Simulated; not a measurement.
# SnF4: guest atoms put in, part 2 of 3

The task, for SnF4: test it as a host for Na.

DFT PBE+D3(BJ), scalar-relativistic, plane waves, PAW.

### 6 The relaxation

input.yaml reads:

```yaml
crystal:
  lattice:
    - [-2.3633488383, 2.3633488383, 5.0489927135]
    - [2.3633488383, -2.3633488383, 5.0489927135]
    - [2.3633488383, 2.3633488383, -5.0489927135]
  atoms:
    - { symbol: Sn, position: [0.0, 0.0, 1.0] }
    - { symbol: F, position: [0.2361107245, 0.2361107245, 1.0] }
    - { symbol: F, position: [0.7638892755, 0.7638892755, 1.0] }
    - { symbol: F, position: [0.5, 0.0, 0.5] }
    - { symbol: F, position: [0.0, 0.5, 0.5] }
    - { symbol: Na, position: [0.25, 0.75, 0.5] }
    - { symbol: Na, position: [0.75, 0.25, 0.5] }
basis:
  ecutwfc: 420
kpoints:
  mp_grid: { grid: [6, 6, 6] }
hamiltonian:
  xc: pbe
  dispersion: d3bj
scf:
  occupations: { method: gaussian, width: 0.02 }
output:
  forces: true
  stress: true
  eigenvalues: true
  write_density: true
  write_potential: true
  elf: true
  volumetric_format: npy
relax:
  adjacent_minimum: "off"
  f_tol: 0.025
  max_steps: 70
  cell: { stress_tol: 0.12 }
```

The run is started by

```sh
$ dft run input.yaml --threads 2 --pin off --max-ram 5120MiB --backend cpu --events-out ev --progress --plain --runs-dir out
```

Standard output:

```text
Warning: RAYON_NUM_THREADS=2 ignored (pool sized by the plan → 2); use --threads N
Engine: dft, x86_64-unknown-linux-gnu
Pseudopotentials: kind: paw
Pseudopotential: Sn, paw, valence charge 14, recommended cutoff 420 eV (normal), Sn.paw
Pseudopotential: F, paw, valence charge 7, recommended cutoff 420 eV (normal), F.paw
Pseudopotential: Na, paw, valence charge 9, recommended cutoff 420 eV (normal), Na.paw
Functional definition: PBE
  parameter kappa = 0.804
  parameter beta = 0.06672455060314922
  exchange = pbe_x(kappa = kappa, mu = beta*pi^2/3)
  correlation = pbe_c(beta = beta)
Crystal: 7 atoms, lattice volume = 112.803 Å³
Basis set: ecut = 420 eV, 2185 PW (Γ), exchange–correlation on 90×90×90 points (8 copies of the dense FFT grid, shifted against one another)
Bands: 37, of which v1, the nominal top of the filled ones, is band 30 counted from 1 (29 counted from 0)
Symmetry: 16 space group operations
Space group: I4/mmm (ITA 139), of the structure as read, at distance tolerance 4.8e-5 Å
k-points: 30 of 216
Non-local potential: Sn, projectors of the file, l = 0: 2, l = 1: 2, l = 2: 2, l = 3: 2
Non-local potential: F, projectors of the file, l = 0: 2, l = 1: 2, l = 2: 1
Non-local potential: Na, projectors of the file, l = 0: 3, l = 1: 2, l = 2: 1
PAW form: soft (Blöchl's): semilocal exchange-correlation on the pseudo side does not see the compensation charge
PAW one-centre angular grid: Sn, 590 points (default); XC on 64 Gauss nodes
PAW one-centre angular grid: F, 110 points (default); XC on 64 Gauss nodes
PAW one-centre angular grid: Na, 110 points (default); XC on 64 Gauss nodes
Initial density: superposition of atomic densities (neutral atoms: chi_scale 0, normalization atom), corrected by the library's trained network
Initial wavefunctions: pseudopotential atomic-orbital guess
Functional: x = pbe(κ = 0.804, μ = 0.2195149727645171), c = pbe(β = 0.06672455060314922)
SCF iter   1: F=—  HF=-12237.458293 eV  |F-HF|=—  |Δ(HF+E_count)|=         —  Δρ=1.46e-3  dr2=8.83e-4  ethr=1.77e-3  ⟨swp⟩=6.9  Hψ=5047  notcnv=0
preconditioner: auto → Resta (q_TF=auto, 2.456 Å⁻¹)  ε∞=2.7  [insulator: Δε(μ)=2.707 eV  Ē_g=20.360 eV  σ=0.020 eV  W_gap=1.00  n_scr=30 (ndim 8)  ℏωp=26.2 eV  f_vac=0.189  D(μ)=0.00/eV (n_scr^D=0)  ε∞_Penn≈2.7]
SCF iter   2: F=—  HF=-12237.457985 eV  |F-HF|=—  |Δ(HF+E_count)|=   3.08e-4  Δρ=7.04e-4  dr2=1.93e-4  ethr=1.47e-6  ⟨swp⟩=2.3  Hψ=2397  notcnv=0  defer=59
SCF iter   3: F=—  HF=-12237.458168 eV  |F-HF|=—  |Δ(HF+E_count)|=   1.84e-4  Δρ=2.95e-4  dr2=6.26e-5  ethr=3.21e-7  ⟨swp⟩=2.0  Hψ=1796  notcnv=0  defer=59
SCF iter   4: F=—  HF=-12237.458476 eV  |F-HF|=—  |Δ(HF+E_count)|=   3.07e-4  Δρ=6.48e-5  dr2=2.94e-6  ethr=1.04e-7  ⟨swp⟩=2.0  Hψ=1730  notcnv=0  defer=59
SCF iter   5: F=—  HF=-12237.458482 eV  |F-HF|=—  |Δ(HF+E_count)|=   6.54e-6  Δρ=2.13e-5  dr2=3.58e-7  ethr=4.89e-9  ⟨swp⟩=2.0  Hψ=1425  notcnv=0  defer=59
SCF iter   6: F=—  HF=-12237.458483 eV  |F-HF|=—  |Δ(HF+E_count)|=   1.07e-6  Δρ=1.41e-5  dr2=1.49e-7  ethr=1.67e-10  ⟨swp⟩=13.3  Hψ=7882  notcnv=0
SCF iter   7: F=-12237.458483 eV  HF=-12237.458483 eV  |F-HF|=1.14e-8  |Δ(HF+E_count)|=   2.57e-8  Δρ=2.88e-6  dr2=6.79e-9  ethr=1.67e-10  ⟨swp⟩=9.0  Hψ=6845  notcnv=0
SCF 1 converged in 7 iterations: F = -12237.458483 eV  dr2 = 6.79e-9
relax step   1: F+E_penalty+E_count = -12237.45848323 eV  Δ(F+E_penalty+E_count) = +0.000e0 eV  max|allowed force component| = 3.135e-3 eV/Å  Δτ_max = 0.0000 Å  P = +0.004 GPa  Ω = 112.803 Å³  (7 SCF iters, dr2 threshold 1.00e-7 eV, accepted)
Initial density: handed on by an earlier stage of this run
Initial wavefunctions: pseudopotential atomic-orbital guess (no wavefunctions were taken with the density)
iter 1 solved again at ethr=2.05e-8 eV; its pass at ethr=3.10e-3 eV (dr2=1.23e-5 eV) is discarded
SCF iter   1: F=—  HF=-12237.458203 eV  |F-HF|=—  |Δ(HF+E_count)|=         —  Δρ=4.67e-6  dr2=1.05e-8  ethr=2.05e-8  ⟨swp⟩=3.9  Hψ=8302  notcnv=0
preconditioner: auto → Resta (q_TF=auto, 2.456 Å⁻¹)  ε∞=2.7  [insulator: Δε(μ)=2.696 eV  Ē_g=20.358 eV  σ=0.020 eV  W_gap=1.00  n_scr=30 (ndim 8)  ℏωp=26.2 eV  f_vac=0.193  D(μ)=0.00/eV (n_scr^D=0)  ε∞_Penn≈2.7]
SCF iter   2: F=—  HF=-12237.458483 eV  |F-HF|=—  |Δ(HF+E_count)|=   2.80e-4  Δρ=2.32e-6  dr2=4.51e-9  ethr=1.76e-11  ⟨swp⟩=3.0  Hψ=2447  notcnv=0
SCF iter   3: F=—  HF=-12237.458483 eV  |F-HF|=—  |Δ(HF+E_count)|=   4.64e-9  Δρ=1.36e-6  dr2=1.64e-9  ethr=7.52e-12  ⟨swp⟩=2.0  Hψ=1417  notcnv=0
SCF iter   4: F=—  HF=-12237.458483 eV  |F-HF|=—  |Δ(HF+E_count)|=   4.36e-9  Δρ=8.12e-7  dr2=4.36e-10  ethr=2.74e-12  ⟨swp⟩=2.0  Hψ=1908  notcnv=0
SCF iter   5: F=-12237.458483 eV  HF=-12237.458483 eV  |F-HF|=1.18e-10  |Δ(HF+E_count)|=  1.46e-11  Δρ=3.02e-7  dr2=3.52e-11  ethr=1.00e-12  ⟨swp⟩=6.0  Hψ=5085  notcnv=0
SCF 2 converged in 5 iterations: F = -12237.458483 eV  dr2 = 3.52e-11
relax step   2: F+E_penalty+E_count = -12237.45848323 eV  Δ(F+E_penalty+E_count) = -3.114e-9 eV  max|allowed force component| = 3.142e-3 eV/Å  Δτ_max = 0.0000 Å  P = +0.004 GPa  Ω = 112.803 Å³  stress off target by 1.03e-1 GPa  SCF on the basis re-selected at this cell (its energy is not comparable with the rows above)  (5 SCF iters)
basis re-selected at this cell: Δ(F+E_penalty+E_count) = -3.114e-9 eV, ΔP = +0.000 GPa vs the last step (what re-selecting the basis moved, of the pressure what is left beyond the Pulay correction that the steps carried, after the strain that the cell walked since its last selection, with what the two solves' SCF thresholds leave and, on support functions, any second-order correction that the steps lacked; it is no measure of the basis error at this ecutwfc). This SCF's stress stands 1.03e-1 GPa from its target on what of the cell is left free (relax.cell.stress_tol is 1.20e-1 GPa) and its largest allowed force component is 3.14e-3 eV/Å (relax.f_tol is 2.50e-2 eV/Å): within both
SCF converged after 5 iterations
Free energy (F): -12237.458483 eV
Harris-Foulkes:  -12237.458483 eV  (|F-HF|=1.18e-10)
Internal energy: -12237.458483 eV  (E = F + TS)
E sigma→0 (E₀):  -12237.458483 eV
Fermi energy:    6.014585 eV
--- Per-component energies (eV) ---
  E_band       = -722.653929
  E_kinetic    = 1253.891281
  E_local      = -6043.883479  (includes V_loc(G=0)·N_el)
  E_nonlocal   = 490.149160
  E_hartree    = 2437.741586
  E_xc         = -783.572178
  E_vxc        = -609.424713  (∫ρ·V_xc dr)
  E_paw        = -5458.289093  (= ΣΔE_a)
  E_vpaw       = -688.877894  (= ΣTr[D̂ρ^β])
  E_aug_tail   = 0.008254  (compensation charges beyond the density's cutoff)
  E_ewald      = -4132.579738
  E_disp       = -0.924276  (pairwise vdW)
  E_smearing   = -0.000000  (= −TS)
  E_closure    = 0.000000  (closes the sum)
  Σ components = -12237.458483   (vs F -12237.458483, Δ=0.00e0)
--- Forces (eV/Å), atoms counted from 1 ---
  atom   1  Sn     0.00000000     0.00000000     0.00000000
  atom   2  F      0.00000000     0.00000000    -0.00314193
  atom   3  F      0.00000000     0.00000000     0.00314193
  atom   4  F      0.00000000     0.00000000     0.00000000
  atom   5  F      0.00000000     0.00000000    -0.00000000
  atom   6  Na     0.00000000     0.00000000     0.00000000
  atom   7  Na     0.00000000     0.00000000     0.00000000
  max |Σ_I F_I| component: 4.34e-19 eV/Å
--- Stress (GPa, compression-positive) ---
       -0.044863       0.000000       0.000000
        0.000000      -0.044863      -0.000000
       -0.000000       0.000000       0.102564
  P = ⅓ Tr σ = 0.0043 GPa (0.043 kbar)
--- Band table (eV; the first three rows and the last of 30) ---
  k-point 0: bands = ["-46.6500", "-46.6436", "-18.7983", "-18.6023", "-18.5969", "-18.5969", "-18.5663", "-18.5411", "-18.5411", "-18.5186", "-18.3411", "-18.3139", "-16.6052", "-16.6052", "-16.5714", "-16.3671", "-16.2115", "-1.5598", "-1.3335", "-1.3335", "-1.0901", "-0.2253", "-0.2253", "0.1727", "0.3438", "0.3438", "0.4659", "0.6169", "0.6169", "1.7030", "8.8822", "9.2638", "10.1103", "10.1103", "13.2775", "13.2775", "13.5902"]
  k-point 1: bands = ["-46.6492", "-46.6444", "-18.8204", "-18.7869", "-18.7819", "-18.5865", "-18.5804", "-18.5385", "-18.4863", "-18.2860", "-18.2676", "-18.1667", "-16.6061", "-16.6057", "-16.5726", "-16.3949", "-16.3049", "-2.6616", "-1.0304", "-0.9772", "-0.3986", "-0.3896", "-0.1004", "0.1313", "0.2622", "0.3472", "0.3708", "0.4211", "0.6646", "2.3171", "8.9130", "8.9734", "9.3721", "10.2591", "12.5973", "12.7648", "13.5044"]
  k-point 2: bands = ["-46.6475", "-46.6459", "-19.0161", "-18.9802", "-18.7524", "-18.5829", "-18.5471", "-18.5332", "-18.3913", "-18.2148", "-18.0585", "-17.9768", "-16.6078", "-16.6066", "-16.5750", "-16.5016", "-16.4549", "-3.5333", "-0.7005", "-0.6486", "-0.3803", "-0.3501", "-0.0001", "0.1217", "0.2707", "0.3278", "0.3314", "0.3467", "0.7957", "3.6889", "8.0328", "8.2545", "8.3786", "11.0434", "12.3130", "12.3229", "12.8549"]
  k-point 29: bands = ["-46.6500", "-46.6436", "-18.8162", "-18.5966", "-18.5966", "-18.5742", "-18.5468", "-18.5413", "-18.5413", "-18.4798", "-18.4548", "-18.2672", "-16.6055", "-16.6055", "-16.5714", "-16.3666", "-16.2142", "-1.8484", "-1.4234", "-1.4234", "-0.6182", "-0.1073", "-0.1073", "0.0264", "0.2558", "0.3423", "0.3423", "0.6138", "0.6138", "2.1254", "7.4295", "10.2813", "10.2813", "10.8871", "12.5915", "13.2817", "13.4627"]
--- Relaxed structure (1 steps of the walk, 1 accepted, 1 SCFs on fresh bases) ---
  F+E_penalty+E_count = -12237.45848323 eV   max|allowed force component| = 3.142e-3 eV/Å   (the final SCF, on the basis selected at the relaxed cell)
  cell:  # Å, volume = 112.8029 Å³
    - [-2.3633488383, 2.3633488383, 5.0489927135]
    - [2.3633488383, -2.3633488383, 5.0489927135]
    - [2.3633488383, 2.3633488383, -5.0489927135]
  atoms:
    - { symbol: Sn, position: [0.0, 0.0, 1.0] }
    - { symbol: F, position: [0.23611072449999998, 0.23611072449999998, 1.0] }
    - { symbol: F, position: [0.7638892755, 0.7638892755, 1.0] }
    - { symbol: F, position: [0.5, 0.0, 0.5] }
    - { symbol: F, position: [0.0, 0.5, 0.5] }
    - { symbol: Na, position: [0.25000000000000006, 0.7499999999999999, 0.49999999999999994] }
    - { symbol: Na, position: [0.7499999999999999, 0.25000000000000006, 0.49999999999999994] }
```

Run time: 3 s. Hardware: 2 threads of AMD EPYC 9R45 (Zen 5), shared host; peak memory 0.55 GiB.

Relaxation path:

```
step  energy from step 1 (eV/cell)  largest force component (eV/Å)  pressure (GPa)  volume (Å³)
   1                        0.0000                          0.0031            0.00       112.80
   2                        0.0000                          0.0031            0.00       112.80
```

Step 1 is the start. Step 2 repeats the geometry before on a plane-wave basis chosen anew for that cell, so the energy can jump there without any move; the table keeps such jumps.

| input's cell | before | after | change |
| --- | --- | --- | --- |
| a (Å) | 6.055 | 6.055 | +0.0 % |
| b (Å) | 6.055 | 6.055 | +0.0 % |
| c (Å) | 6.055 | 6.055 | +0.0 % |
| volume (Å³/atom) | 16.11 | 16.11 | +0.0 % |

The maps below are laid out on this run's own conventional cell (a, b, c = 4.727, 4.727, 10.098 Å).

Density in a lattice plane of the grid's cell (edges 4.73 and 10.10 Å, at 0.000 of the third edge), which holds Sn and F and Na.

Values in e/Å³, 12 rows by 6 columns:
```
 1.13  0.27  0.15  0.60  0.15  0.27
 1.36  0.22  0.05  0.29  0.05  0.22
12.71  0.69  0.38 19.61  0.38  0.69
 0.27  0.07  0.04  0.29  0.04  0.07
 0.01  0.01  0.12  0.60  0.12  0.01
 0.00  0.02  0.70 14.01  0.70  0.02
 0.01  0.01  0.12  0.60  0.12  0.01
 0.27  0.07  0.04  0.29  0.04  0.07
12.71  0.69  0.38 19.61  0.38  0.69
 1.36  0.22  0.05  0.29  0.05  0.22
 1.13  0.27  0.15  0.60  0.15  0.27
16.44  1.34  0.78 14.01  0.78  1.34
```
Columns run along the first of these edges and rows up along the second, over one cell in 6 and 12 even steps from the bottom left corner. Atoms in the plane (fractional): Sn at (0.00, 0.00), F at (0.00, 0.24), F at (0.00, 0.76), F at (0.50, 0.50), F at (0.50, 0.00), Na at (0.50, 0.25), Na at (0.50, 0.75).

ELF in the same plane.

Values, 12 rows by 6 columns:
```
0.31 0.30 0.21 0.70 0.22 0.30
0.71 0.37 0.01 0.27 0.01 0.37
0.51 0.75 0.31 0.16 0.31 0.75
0.58 0.26 0.01 0.27 0.01 0.26
0.01 0.01 0.40 0.70 0.40 0.01
0.00 0.06 0.76 0.43 0.76 0.06
0.01 0.01 0.40 0.70 0.40 0.01
0.58 0.26 0.01 0.27 0.01 0.26
0.51 0.75 0.31 0.16 0.31 0.75
0.71 0.37 0.01 0.27 0.01 0.37
0.31 0.30 0.22 0.70 0.21 0.30
0.01 0.32 0.61 0.43 0.61 0.32
```
Columns run along the first of these edges and rows up along the second, over one cell in 6 and 12 even steps from the bottom left corner. Atoms in the plane (fractional): Sn at (0.00, 0.00), F at (0.00, 0.24), F at (0.00, 0.76), F at (0.50, 0.50), F at (0.50, 0.00), Na at (0.50, 0.25), Na at (0.50, 0.75).

Both are smooth fields of the valence electrons: close to the nuclei they are not physical.

The highest ELF values outside the cores: 0.82 in the shell around F, 0.6 Å from F.

(Part 2 of 3 ends here.)
